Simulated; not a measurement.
# TaBr4: from a guess to a relaxed structure

Where does this trial cell of TaBr4 go when cell and atoms are let free?

Program: an electronic-structure code. Level of theory: DFT PBE, scalar-relativistic, plane waves, PAW. These are calculated values, not measurements.

1 further run of the same task is left out (it didn't finish).

## 1. The system as given

Symmetry: Im-3m, No. 229, cubic system. The conventional cell has a = 6.656 Å, b = 6.656 Å, c = 6.656 Å, α = 90.00°, β = 90.00°, γ = 90.00°. Ta (site symmetry m-3m) is surrounded by 8 Br at 2.88 Å. Br (site symmetry -3m) has 2 Ta at 2.88 Å as nearest neighbours.

Structure file:

```
Ta Br
1.0
    -3.32801    3.32801    3.32801
     3.32801   -3.32801    3.32801
     3.32801    3.32801   -3.32801
Ta Br
1 4
Direct
  0.00000 0.00000 0.00000
  0.00000 0.00000 0.50000
  0.50000 0.00000 0.00000
  0.50000 0.50000 0.50000
  0.00000 0.50000 0.00000
```

Recipe of the guess: species swapped into a database cell of NiHg4 (Im-3m, No. 229), with Ta on the Ni sites and Br on the Hg sites. The dimensions are guesses.

## 2. The guess as it stands, on a coarse mesh

input.yaml reads:

```yaml
crystal:
  lattice:
    - [-3.32801392, 3.32801392, 3.32801392]
    - [3.32801392, -3.32801392, 3.32801392]
    - [3.32801392, 3.32801392, -3.32801392]
  atoms:
    - { symbol: Ta, position: [0.0, 0.0, 0.0] }
    - { symbol: Br, position: [0.0, 0.0, 0.5] }
    - { symbol: Br, position: [0.5, 0.0, 0.0] }
    - { symbol: Br, position: [0.5, 0.5, 0.5] }
    - { symbol: Br, position: [0.0, 0.5, 0.0] }
basis:
  ecutwfc: 420
kpoints:
  mp_grid: { grid: [4, 4, 4] }
hamiltonian:
  xc: pbe
scf:
  occupations: { method: gaussian, width: 0.1 }
  lower_state_search: "off"
output:
  forces: true
  stress: true
  eigenvalues: true
```

The run is started by

```console
> dft run input.yaml --threads 1 --pin off --max-ram 2560MiB --backend cpu --events-out ev --progress --plain --runs-dir out
```

The program printed, shortened:

```text
[...]
SCF converged after 7 iterations
Free energy (F): -21064.812175 eV
[...]
E sigma→0 (E₀):  -21064.794332 eV
Entropy (-TS):   -0.035685 eV (-7.137 meV/atom)
Fermi energy:    5.067404 eV
[...]
--- Forces (eV/Å), atoms counted from 1 ---
  atom   1  Ta    -0.00000000     0.00000000    -0.00000000
  atom   2  Br     0.00000000    -0.00000000    -0.00000000
  atom   3  Br     0.00000000    -0.00000000    -0.00000000
  atom   4  Br     0.00000000    -0.00000000     0.00000000
  atom   5  Br     0.00000000    -0.00000000     0.00000000
[...]
--- Stress (GPa, compression-positive) ---
       -2.996727      -0.000000      -0.000000
        0.000000      -2.996727      -0.000000
        0.000000      -0.000000      -2.996727
  P = ⅓ Tr σ = -2.9967 GPa (-29.967 kbar)
--- Band table (eV; the first three rows and the last of 8) ---
[...]
```

It took 2.5 s on 1 thread of Arm Neoverse V1, shared host; peak memory 0.36 GiB.

Read-out: pressure -3.0 GPa, largest force 0.00 eV/Å, gap on this mesh none (metal). The coarse relaxation is skipped.

## 3. Spin check on a coarse mesh

input.yaml: that of step 2 with these lines changed.

```diff
@@ -6,3 +6,3 @@
   atoms:
-    - { symbol: Ta, position: [0.0, 0.0, 0.0] }
+    - { symbol: Ta, position: [0.0, 0.0, 0.0], spin: 1.0 }
     - { symbol: Br, position: [0.0, 0.0, 0.5] }
@@ -24 +24,4 @@
   eigenvalues: true
+  populations: true
+magnetization:
+  spin_polarized: true
```

The run is started by

```console
> dft run input.yaml --threads 1 --pin off --max-ram 2560MiB --backend cpu --events-out ev --progress --plain --runs-dir out
```

The program printed, shortened:

```text
[...]
SCF converged after 14 iterations
Magnetization: 1.0843 μB (21.0421 up, 19.9579 down)
Absolute magnetization: 1.6334 μB (∫|ρ↑−ρ↓|, with the PAW one-centre terms)
Spin contamination: 0.1392 ħ² per cell (⟨S²⟩ above its minimum at these occupations)
Per-site moments (μB) at R_I (Å): [(0.9800164260208509, 1.188884647033146), (-0.06064056743023014, 1.188884647033146), (-0.06064056743022992, 1.188884647033146), (-0.06064056743023016, 1.188884647033146), (-0.060640567430229976, 1.188884647033146)]
Free energy (F): -21064.899838 eV
[...]
E sigma→0 (E₀):  -21064.884394 eV
Entropy (-TS):   -0.030889 eV (-6.178 meV/atom)
Fermi energy:    4.947344 eV
[...]
--- Forces (eV/Å), atoms counted from 1 ---
  atom   1  Ta    -0.00000000     0.00000000     0.00000000
  atom   2  Br     0.00000000     0.00000000    -0.00000000
  atom   3  Br     0.00000000    -0.00000000    -0.00000000
  atom   4  Br     0.00000000    -0.00000000     0.00000000
  atom   5  Br     0.00000000    -0.00000000     0.00000000
[...]
--- Stress (GPa, compression-positive) ---
       -2.616069       0.000000       0.000000
        0.000000      -2.616069      -0.000000
       -0.000000      -0.000000      -2.616069
  P = ⅓ Tr σ = -2.6161 GPa (-26.161 kbar)
--- Band table (eV; the first three rows and the last of 16) ---
[...]
--- Löwdin populations: 5 sites ---
  site symbol       q [e]    m [muB]
     0     Ta     12.1220     1.3459
     1     Br      7.1704    -0.0754
     2     Br      7.1704    -0.0754
     3     Br      7.1704    -0.0754
     4     Br      7.1704    -0.0754
  spilling = 0.004788 (of n_electrons = 41.000000)
```

Run time: 7.7 s. Hardware: 1 thread of Arm Neoverse V1, shared host; peak memory 0.4 GiB.

Per atom:

```
atom  moment in the atom's sphere (μB)  Löwdin electrons
 Ta1                              0.98             12.12
 Br2                             -0.06              7.17
 Br3                             -0.06              7.17
 Br4                             -0.06              7.17
 Br5                             -0.06              7.17
```

The Löwdin counts miss 0.20 of the 41 electrons, which the atomic orbitals do not span, so they are no charges.

The same cell is solved with trial moments on Ta. The largest site moment that stays is 0.98 μB and the cell's total 1.08 μB. The workflow keeps spin only above 0.25 μB on a site, so spin is kept from here on.

## 4. Full relaxation

input.yaml: that of step 3 with these lines changed.

```diff
@@ -6,3 +6,3 @@
   atoms:
-    - { symbol: Ta, position: [0.0, 0.0, 0.0], spin: 1.0 }
+    - { symbol: Ta, position: [0.0, 0.0, 0.0], spin: 1.08 }
     - { symbol: Br, position: [0.0, 0.0, 0.5] }
@@ -14,3 +14,3 @@
 kpoints:
-  mp_grid: { grid: [4, 4, 4] }
+  mp_grid: { grid: [8, 8, 8] }
 hamiltonian:
@@ -19,3 +19,2 @@
   occupations: { method: gaussian, width: 0.1 }
-  lower_state_search: "off"
 output:
@@ -25,3 +24,12 @@
   populations: true
+  write_density: true
+  write_potential: true
+  elf: true
+  volumetric_format: npy
 magnetization:
   spin_polarized: true
+relax:
+  adjacent_minimum: "off"
+  f_tol: 0.01
+  max_steps: 80
+  cell: { stress_tol: 0.05 }
```

The run is started by

```console
> dft run input.yaml --threads 1 --pin off --max-ram 2560MiB --backend cpu --events-out ev --progress --plain --runs-dir out
```

The program printed:

```text
Warning: RAYON_NUM_THREADS=1 ignored (pool sized by the plan → 1); use --threads N
Engine: dft, aarch64-unknown-linux-gnu
Pseudopotentials: kind: paw
Pseudopotential: Ta, paw, valence charge 13, recommended cutoff 420 eV (normal), Ta.paw
Pseudopotential: Br, paw, valence charge 7, recommended cutoff 420 eV (normal), Br.paw
Functional definition: PBE
  parameter kappa = 0.804
  parameter beta = 0.06672455060314922
  exchange = pbe_x(kappa = kappa, mu = beta*pi^2/3)
  correlation = pbe_c(beta = beta)
Crystal: 5 atoms, lattice volume = 147.440 Å³
Basis set: ecut = 420 eV, 2899 PW (Γ), exchange–correlation on 80×80×80 points (8 copies of the dense FFT grid, shifted against one another)
Bands: 27, of which v1, the nominal top of the filled ones, is band 21 counted from 1 (20 counted from 0)
Symmetry: 48 space group operations
Space group: Im-3m (ITA 229), of the structure as read, at distance tolerance 5.3e-5 Å
Magnetic group: BNS 229.140 (UNI 1642), of the structure as read, at distance tolerance 5.3e-5 Å
k-points: 29 of 512
Non-local potential: Ta, projectors of the file, l = 0: 3, l = 1: 2, l = 2: 2, l = 3: 1
Non-local potential: Br, projectors of the file, l = 0: 2, l = 1: 2, l = 2: 2
PAW form: soft (Blöchl's): semilocal exchange-correlation on the pseudo side does not see the compensation charge
PAW one-centre angular grid: Ta, 590 points (default); XC on 64 Gauss nodes
PAW one-centre angular grid: Br, 110 points (default); XC on 64 Gauss nodes
Initial density: superposition of atomic densities (chi_scale 0.1, normalization cell, long waves kept (reshape's long-wave potential 0.00 eV rms))
Starting moments: Σ|m| = 1.08 μB on 1 of 5 sites
Initial wavefunctions: pseudopotential atomic-orbital guess
Functional: x = pbe(κ = 0.804, μ = 0.2195149727645171), c = pbe(β = 0.06672455060314922)
iter 1 solved again at ethr=5.58e-4 eV; its pass at ethr=3.10e-3 eV (dr2=2.29e-1 eV) is discarded
SCF iter   1: F=—  HF=-21064.872902 eV  |F-HF|=—  |Δ(HF+E_count)|=         —  Δρ=9.05e-3 (↑9.05e-3 ↓8.26e-3)  dr2=2.31e-1  dr2_m=6.66e-3  M=0.951 μB ∫|m|=1.141 μB  β_m=0.30  ethr=5.58e-4  ⟨swp⟩=1.0  Hψ=9893  notcnv=0
Mixer restart at iter 1: flushing history
preconditioner: auto → Kerker (q_TF=auto, 2.204 Å⁻¹)  [metal: Δε(μ)=0.018 eV  Ē_g=7.869 eV  σ=0.100 eV  W_gap=0.10  n_scr=18 (ndim 8)  ℏωp=17.6 eV  f_vac=0.039  D(μ)=5.12/eV (n_scr^D=42)]
spin=Collinear: Kerker preconditioning applied to the charge; magnetization (m = ρ↑ − ρ↓) channel mixes plain (no charge-response kernel on spin).
SCF iter   2: F=—  HF=-21064.861786 eV  |F-HF|=—  |Δ(HF+E_count)|=         —  Δρ=6.77e-3 (↑6.77e-3 ↓6.02e-3)  dr2=1.09e-1  dr2_m=6.46e-3  M=0.986 μB ∫|m|=1.226 μB  β_m=0.30  ethr=5.58e-4  ⟨swp⟩=1.0  Hψ=1566  notcnv=0
Mixer restart at iter 2: flushing history
SCF iter   3: F=—  HF=-21064.858544 eV  |F-HF|=—  |Δ(HF+E_count)|=   3.24e-3  Δρ=4.93e-3 (↑4.93e-3 ↓4.53e-3)  dr2=5.30e-2  dr2_m=4.54e-3  M=0.994 μB ∫|m|=1.259 μB  β_m=0.65  ethr=2.65e-4  ⟨swp⟩=1.0  Hψ=1566  notcnv=0
SCF iter   4: F=—  HF=-21064.871327 eV  |F-HF|=—  |Δ(HF+E_count)|=   1.28e-2  Δρ=1.35e-3 (↑1.06e-3 ↓1.35e-3)  dr2=5.27e-3  dr2_m=1.20e-3  M=1.040 μB ∫|m|=1.384 μB  β_m=0.82  ethr=1.29e-4  ⟨swp⟩=2.2  Hψ=2662  notcnv=0
SCF iter   5: F=—  HF=-21064.875254 eV  |F-HF|=—  |Δ(HF+E_count)|=   3.93e-3  Δρ=8.20e-4 (↑8.20e-4 ↓2.13e-4)  dr2=1.74e-3  dr2_m=2.87e-4  M=1.076 μB ∫|m|=1.477 μB  β_m=0.91  ethr=1.29e-5  ⟨swp⟩=2.1  Hψ=2582  notcnv=0  defer=1
SCF iter   6: F=—  HF=-21064.876141 eV  |F-HF|=—  |Δ(HF+E_count)|=   8.88e-4  Δρ=3.24e-4 (↑3.24e-4 ↓1.26e-4)  dr2=1.50e-4  dr2_m=5.23e-5  M=1.074 μB ∫|m|=1.488 μB  β_m=0.96  ethr=4.25e-6  ⟨swp⟩=2.5  Hψ=2476  notcnv=0  defer=1
SCF iter   7: F=—  HF=-21064.876369 eV  |F-HF|=—  |Δ(HF+E_count)|=   2.27e-4  Δρ=8.23e-5 (↑8.23e-5 ↓3.44e-5)  dr2=1.89e-5  dr2_m=1.79e-6  M=1.075 μB ∫|m|=1.497 μB  β_m=0.98  ethr=3.66e-7  ⟨swp⟩=2.0  Hψ=2670  notcnv=0  defer=1
SCF iter   8: F=—  HF=-21064.876400 eV  |F-HF|=—  |Δ(HF+E_count)|=   3.14e-5  Δρ=2.63e-5 (↑2.63e-5 ↓1.24e-5)  dr2=2.49e-6  dr2_m=1.69e-7  M=1.076 μB ∫|m|=1.497 μB  β_m=0.99  ethr=4.60e-8  ⟨swp⟩=2.4  Hψ=2707  notcnv=0  defer=1
SCF iter   9: F=—  HF=-21064.876406 eV  |F-HF|=—  |Δ(HF+E_count)|=   5.40e-6  Δρ=5.71e-6 (↑3.74e-6 ↓5.71e-6)  dr2=3.44e-7  dr2_m=8.72e-9  M=1.076 μB ∫|m|=1.497 μB  β_m=0.99  ethr=6.07e-9  ⟨swp⟩=2.3  Hψ=2784  notcnv=0  defer=1
SCF iter  10: F=—  HF=-21064.876406 eV  |F-HF|=—  |Δ(HF+E_count)|=   2.31e-7  Δρ=2.26e-6 (↑2.26e-6 ↓1.13e-6)  dr2=2.72e-8  dr2_m=8.66e-10  M=1.076 μB ∫|m|=1.496 μB  β_m=1.00  ethr=8.39e-10  ⟨swp⟩=2.0  Hψ=2195  notcnv=0  defer=1
SCF iter  11: F=-21064.876406 eV  HF=-21064.876406 eV  |F-HF|=4.65e-9  |Δ(HF+E_count)|=   1.59e-8  Δρ=8.94e-7 (↑8.94e-7 ↓2.72e-7)  dr2=6.29e-9  dr2_m=1.61e-10  M=1.076 μB ∫|m|=1.496 μB  ethr=6.63e-11  ⟨swp⟩=7.2  Hψ=10343  notcnv=0
SCF 1 converged in 11 iterations: F = -21064.876406 eV  dr2 = 6.29e-9
relax step   1: F+E_penalty+E_count = -21064.87640599 eV  Δ(F+E_penalty+E_count) = +0.000e0 eV  max|allowed force component| = 4.812e-30 eV/Å  Δτ_max = 0.0000 Å  P = -2.733 GPa  Ω = 147.440 Å³  (11 SCF iters, dr2 threshold 1.00e-7 eV, accepted)
[... 19 lines left out ...]
relax step   2: F+E_penalty+E_count = -21064.95094431 eV  Δ(F+E_penalty+E_count) = -7.454e-2 eV  max|allowed force component| = 4.128e-30 eV/Å  Δτ_max = 0.0000 Å  P = +0.889 GPa  Ω = 136.217 Å³  energy of the carried Pulay correction = +1.121e-3 eV  (9 SCF iters, dr2 threshold 5.00e-7 eV, accepted)
[... 15 lines left out ...]
relax step   3: F+E_penalty+E_count = -21064.95689010 eV  Δ(F+E_penalty+E_count) = -5.946e-3 eV  max|allowed force component| = 2.077e-30 eV/Å  Δτ_max = 0.0000 Å  P = -0.100 GPa  Ω = 138.811 Å³  energy of the carried Pulay correction = +8.544e-4 eV  (9 SCF iters, dr2 threshold 5.00e-7 eV, accepted)
[... 13 lines left out ...]
relax step   4: F+E_penalty+E_count = -21064.95700384 eV  Δ(F+E_penalty+E_count) = -1.137e-4 eV  max|allowed force component| = 7.179e-30 eV/Å  Δτ_max = 0.0000 Å  P = -0.004 GPa  Ω = 138.544 Å³  energy of the carried Pulay correction = +8.815e-4 eV  (8 SCF iters, dr2 threshold 2.49e-8 eV, accepted)
[... 12 lines left out ...]
relax step   5: F+E_penalty+E_count = -21064.95613422 eV  Δ(F+E_penalty+E_count) = +8.696e-4 eV  max|allowed force component| = 4.654e-30 eV/Å  Δτ_max = 0.0000 Å  P = -0.005 GPa  Ω = 138.544 Å³  stress off target by 4.66e-3 GPa  SCF on the basis re-selected at this cell (its energy is not comparable with the rows above)  (7 SCF iters)
basis re-selected at this cell: Δ(F+E_penalty+E_count) = +8.696e-4 eV, ΔP = -0.000 GPa vs the last step (what re-selecting the basis moved, of the pressure what is left beyond the Pulay correction that the steps carried, after the strain that the cell walked since its last selection, with what the two solves' SCF thresholds leave and, on support functions, any second-order correction that the steps lacked; it is no measure of the basis error at this ecutwfc). This SCF's stress stands 4.66e-3 GPa from its target on what of the cell is left free (relax.cell.stress_tol is 5.00e-2 GPa) and its largest allowed force component is 4.65e-30 eV/Å (relax.f_tol is 1.00e-2 eV/Å): within both
SCF converged after 7 iterations
Magnetization: 0.9905 μB (20.9952 up, 20.0048 down)
Absolute magnetization: 1.2555 μB (∫|ρ↑−ρ↓|, with the PAW one-centre terms)
Spin contamination: 0.0606 ħ² per cell (⟨S²⟩ above its minimum at these occupations)
Per-site moments (μB) at R_I (Å): [(0.8009067578881806, 1.1644769267277715), (-0.03016857756326492, 1.1644769267277715), (-0.030168577563264926, 1.1644769267277715), (-0.03016857756326489, 1.1644769267277715), (-0.03016857756326481, 1.1644769267277715)]
Free energy (F): -21064.956134 eV
Harris-Foulkes:  -21064.956134 eV  (|F-HF|=7.28e-12)
Internal energy: -21064.931091 eV  (E = F + TS)
E sigma→0 (E₀):  -21064.943613 eV
Entropy (-TS):   -0.025043 eV (-5.009 meV/atom)
Fermi energy:    5.829306 eV
--- Per-component energies (eV) ---
  E_band       = -312.523701
  E_kinetic    = 894.947601
  E_local      = -2008.813153  (includes V_loc(G=0)·N_el)
  E_nonlocal   = 294.410926
  E_hartree    = 638.926399
  E_xc         = -1272.143157
  E_vxc        = -612.841941  (∫ρ·V_xc dr)
  E_paw        = -17382.360162  (= ΣΔE_a)
  E_vpaw       = -158.080106  (= ΣTr[D̂ρ^β])
  E_aug_tail   = 0.000144  (compensation charges beyond the density's cutoff)
  E_ewald      = -2229.899690
  E_smearing   = -0.025043  (= −TS)
  E_closure    = 0.000000  (closes the sum)
  Σ components = -21064.956134   (vs F -21064.956134, Δ=0.00e0)
--- Forces (eV/Å), atoms counted from 1 ---
  atom   1  Ta    -0.00000000     0.00000000    -0.00000000
  atom   2  Br     0.00000000     0.00000000    -0.00000000
  atom   3  Br     0.00000000    -0.00000000    -0.00000000
  atom   4  Br     0.00000000    -0.00000000     0.00000000
  atom   5  Br     0.00000000    -0.00000000     0.00000000
  max |Σ_I F_I| component: 1.41e-29 eV/Å
--- Stress (GPa, compression-positive) ---
       -0.004663      -0.000000      -0.000000
        0.000000      -0.004663       0.000000
        0.000000      -0.000000      -0.004663
  P = ⅓ Tr σ = -0.0047 GPa (-0.047 kbar)
--- Band table (eV; the first three rows and the last of 58) ---
  k-point 0 ↑: bands = ["-64.4186", "-30.8564", "-30.8564", "-30.8564", "-10.0179", "-8.6679", "-8.6679", "-8.6679", "0.8228", "0.8228", "0.8228", "1.9879", "1.9879", "1.9879", "4.6615", "4.6615", "4.7048", "4.7048", "4.7048", "4.7238", "5.5850", "5.5850", "5.5850", "5.9063", "6.0203", "6.0203", "11.1190"]
[... 3 lines left out ...]
--- Relaxed structure (4 steps of the walk, 4 accepted, 1 SCFs on fresh bases) ---
  F+E_penalty+E_count = -21064.95613422 eV   max|allowed force component| = 4.654e-30 eV/Å   (the final SCF, on the basis selected at the relaxed cell)
  cell:  # Å, volume = 138.5444 Å³
    - [-3.2596900223582397, 3.2596900223582397, 3.2596900223582397]
    - [3.2596900223582397, -3.2596900223582397, 3.2596900223582397]
    - [3.2596900223582397, 3.2596900223582397, -3.2596900223582397]
  atoms:
    - { symbol: Ta, position: [4.701957736443242e-36, -2.616217509767994e-35, -1.8325578870267247e-35] }
    - { symbol: Br, position: [0.0, 0.0, 0.5] }
    - { symbol: Br, position: [0.5, 0.0, 0.0] }
    - { symbol: Br, position: [0.5, 0.5, 0.5] }
    - { symbol: Br, position: [0.0, 0.5, 0.0] }
--- Löwdin populations: 5 sites ---
  site symbol       q [e]    m [muB]
     0     Ta     12.1822     1.1156
     1     Br      7.1544    -0.0384
     2     Br      7.1544    -0.0384
     3     Br      7.1544    -0.0384
     4     Br      7.1544    -0.0384
  spilling = 0.004888 (of n_electrons = 41.000000)
```

Run time: 81 s. Hardware: 1 thread of Arm Neoverse V1, shared host; peak memory 0.52 GiB.

Step by step:

| step | energy from step 1 (eV/cell) | largest force component (eV/Å) | pressure (GPa) | volume (Å³) |
| --- | --- | --- | --- | --- |
| 1 | 0.0000 | 0.0000 | -2.73 | 147.44 |
| 2 | -0.0745 | 0.0000 | 0.89 | 136.22 |
| 3 | -0.0805 | 0.0000 | -0.10 | 138.81 |
| 4 | -0.0806 | 0.0000 | 0.00 | 138.54 |
| 5 | -0.0797 | 0.0000 | 0.00 | 138.54 |

Step 1 is the start. Step 5 repeats the geometry before it on a plane-wave basis chosen anew for that cell, so its energy need not be comparable with the rows above.

Lengths and angles in the start's conventional setting:

|  | before | after | change |
| --- | --- | --- | --- |
| a (Å) | 6.656 | 6.519 | -2.1 % |
| b (Å) | 6.656 | 6.519 | -2.1 % |
| c (Å) | 6.656 | 6.519 | -2.1 % |
| volume (Å³/atom) | 29.49 | 27.71 | -6.0 % |
| shortest distance (Å) | 2.882 | 2.823 | -2.1 % |
| space group (0.01 Å) | Im-3m | Im-3m | same |

The run keeps the 48 symmetry operations of the start, so it could not have lowered the symmetry.

Per atom:

```csv
atom,moment in the atom's sphere (μB),Löwdin electrons
Ta1,0.80,12.18
Br2,-0.03,7.15
Br3,-0.03,7.15
Br4,-0.03,7.15
Br5,-0.03,7.15
```

The Löwdin counts miss 0.20 of the 41 electrons, which the atomic orbitals do not span, so they are no charges.

The maps below are laid out on this run's own conventional cell (a, b, c = 6.519, 6.519, 6.519 Å).

Density in a lattice plane of the grid's cell (edges 6.52 and 6.52 Å, at 0.250 of the third edge), which holds Br.

Values in e/Å³, 12 rows by 12 columns:
```
0.09 0.14 0.31 0.45 0.29 0.09 0.03 0.09 0.29 0.45 0.31 0.14
0.12 0.31 0.98 1.08 1.03 0.29 0.08 0.29 1.02 1.08 0.98 0.31
0.13 0.45 1.08 0.20 1.08 0.45 0.13 0.45 1.08 0.20 1.08 0.45
0.08 0.29 1.03 1.08 0.98 0.31 0.12 0.31 0.98 1.08 1.02 0.29
0.03 0.09 0.29 0.45 0.31 0.14 0.09 0.14 0.31 0.45 0.29 0.09
0.02 0.03 0.08 0.13 0.12 0.09 0.08 0.09 0.12 0.13 0.08 0.03
0.03 0.09 0.29 0.45 0.31 0.14 0.09 0.14 0.31 0.45 0.29 0.09
0.08 0.29 1.03 1.08 0.98 0.31 0.12 0.31 0.98 1.08 1.03 0.29
0.13 0.45 1.08 0.21 1.08 0.45 0.13 0.45 1.08 0.20 1.08 0.45
0.12 0.31 0.98 1.08 1.03 0.29 0.08 0.29 1.03 1.08 0.98 0.31
0.09 0.14 0.31 0.45 0.29 0.09 0.03 0.09 0.29 0.45 0.31 0.14
0.08 0.09 0.12 0.13 0.08 0.03 0.02 0.03 0.08 0.13 0.12 0.09
```
Columns run along the first of these edges and rows up along the second, over one cell in 12 and 12 even steps from the bottom left corner. Atoms in the plane (fractional): Br at (0.25, 0.75), Br at (0.75, 0.25), Br at (0.25, 0.25), Br at (0.75, 0.75).

ELF in the same plane.

Ten even steps from '0' (0.00) to '9' (0.90):
```
112344444310001344444321
124688999851015899988642
136898899972027999889863
137972038983038983027973
138950005983138950005983
038983027973137972038983
027999889863136898899972
015899988642124688999851
001344444321112344444310
000000111111111111100000
001344444321112344444310
015899988642124688999851
027999889863136898899972
038983127973137972038983
138950005983138950005983
137972138983038983027973
136898899972027999889863
124688999851015899988642
112344444310001344444321
111111100000000000111111
```
Columns run along the first of these edges and rows up along the second, over one cell in 24 and 20 even steps from the bottom left corner. Atoms in the plane (fractional): Br at (0.25, 0.75), Br at (0.75, 0.25), Br at (0.25, 0.25), Br at (0.75, 0.75).

Both are smooth fields of the valence electrons: close to the nuclei they are not physical.

Spin density (up less down) in a lattice plane of the grid's cell (edges 6.52 and 6.52 Å, at 0.250 of the third edge), which holds Br.

Ten even steps from '0' (-0.01 e/Å³) to '9' (0.02 e/Å³):
```
886543333333333333334568
665321223333333332212356
443200123333333332100234
332100232223332223200123
332112421123332112421123
332223200123332100232223
333332100234443200123333
333332212356665321223333
333333334568886543333333
333333334579997543333333
333333334568886543333333
333332212356665321223333
333332100234443200123333
332223200123332100232223
332112421123332112421123
332100232223332223200123
443200123333333332100234
665321223333333332212356
886543333333333333334568
997543333333333333334579
```
Columns run along the first of these edges and rows up along the second, over one cell in 24 and 20 even steps from the bottom left corner. Atoms in the plane (fractional): Br at (0.25, 0.75), Br at (0.75, 0.25), Br at (0.25, 0.25), Br at (0.75, 0.75).

Outside the cores ELF peaks at 0.90 beside Br, off the lines to its neighbours, 0.8 Å from Br.

(Part 1 of 2 ends here.)
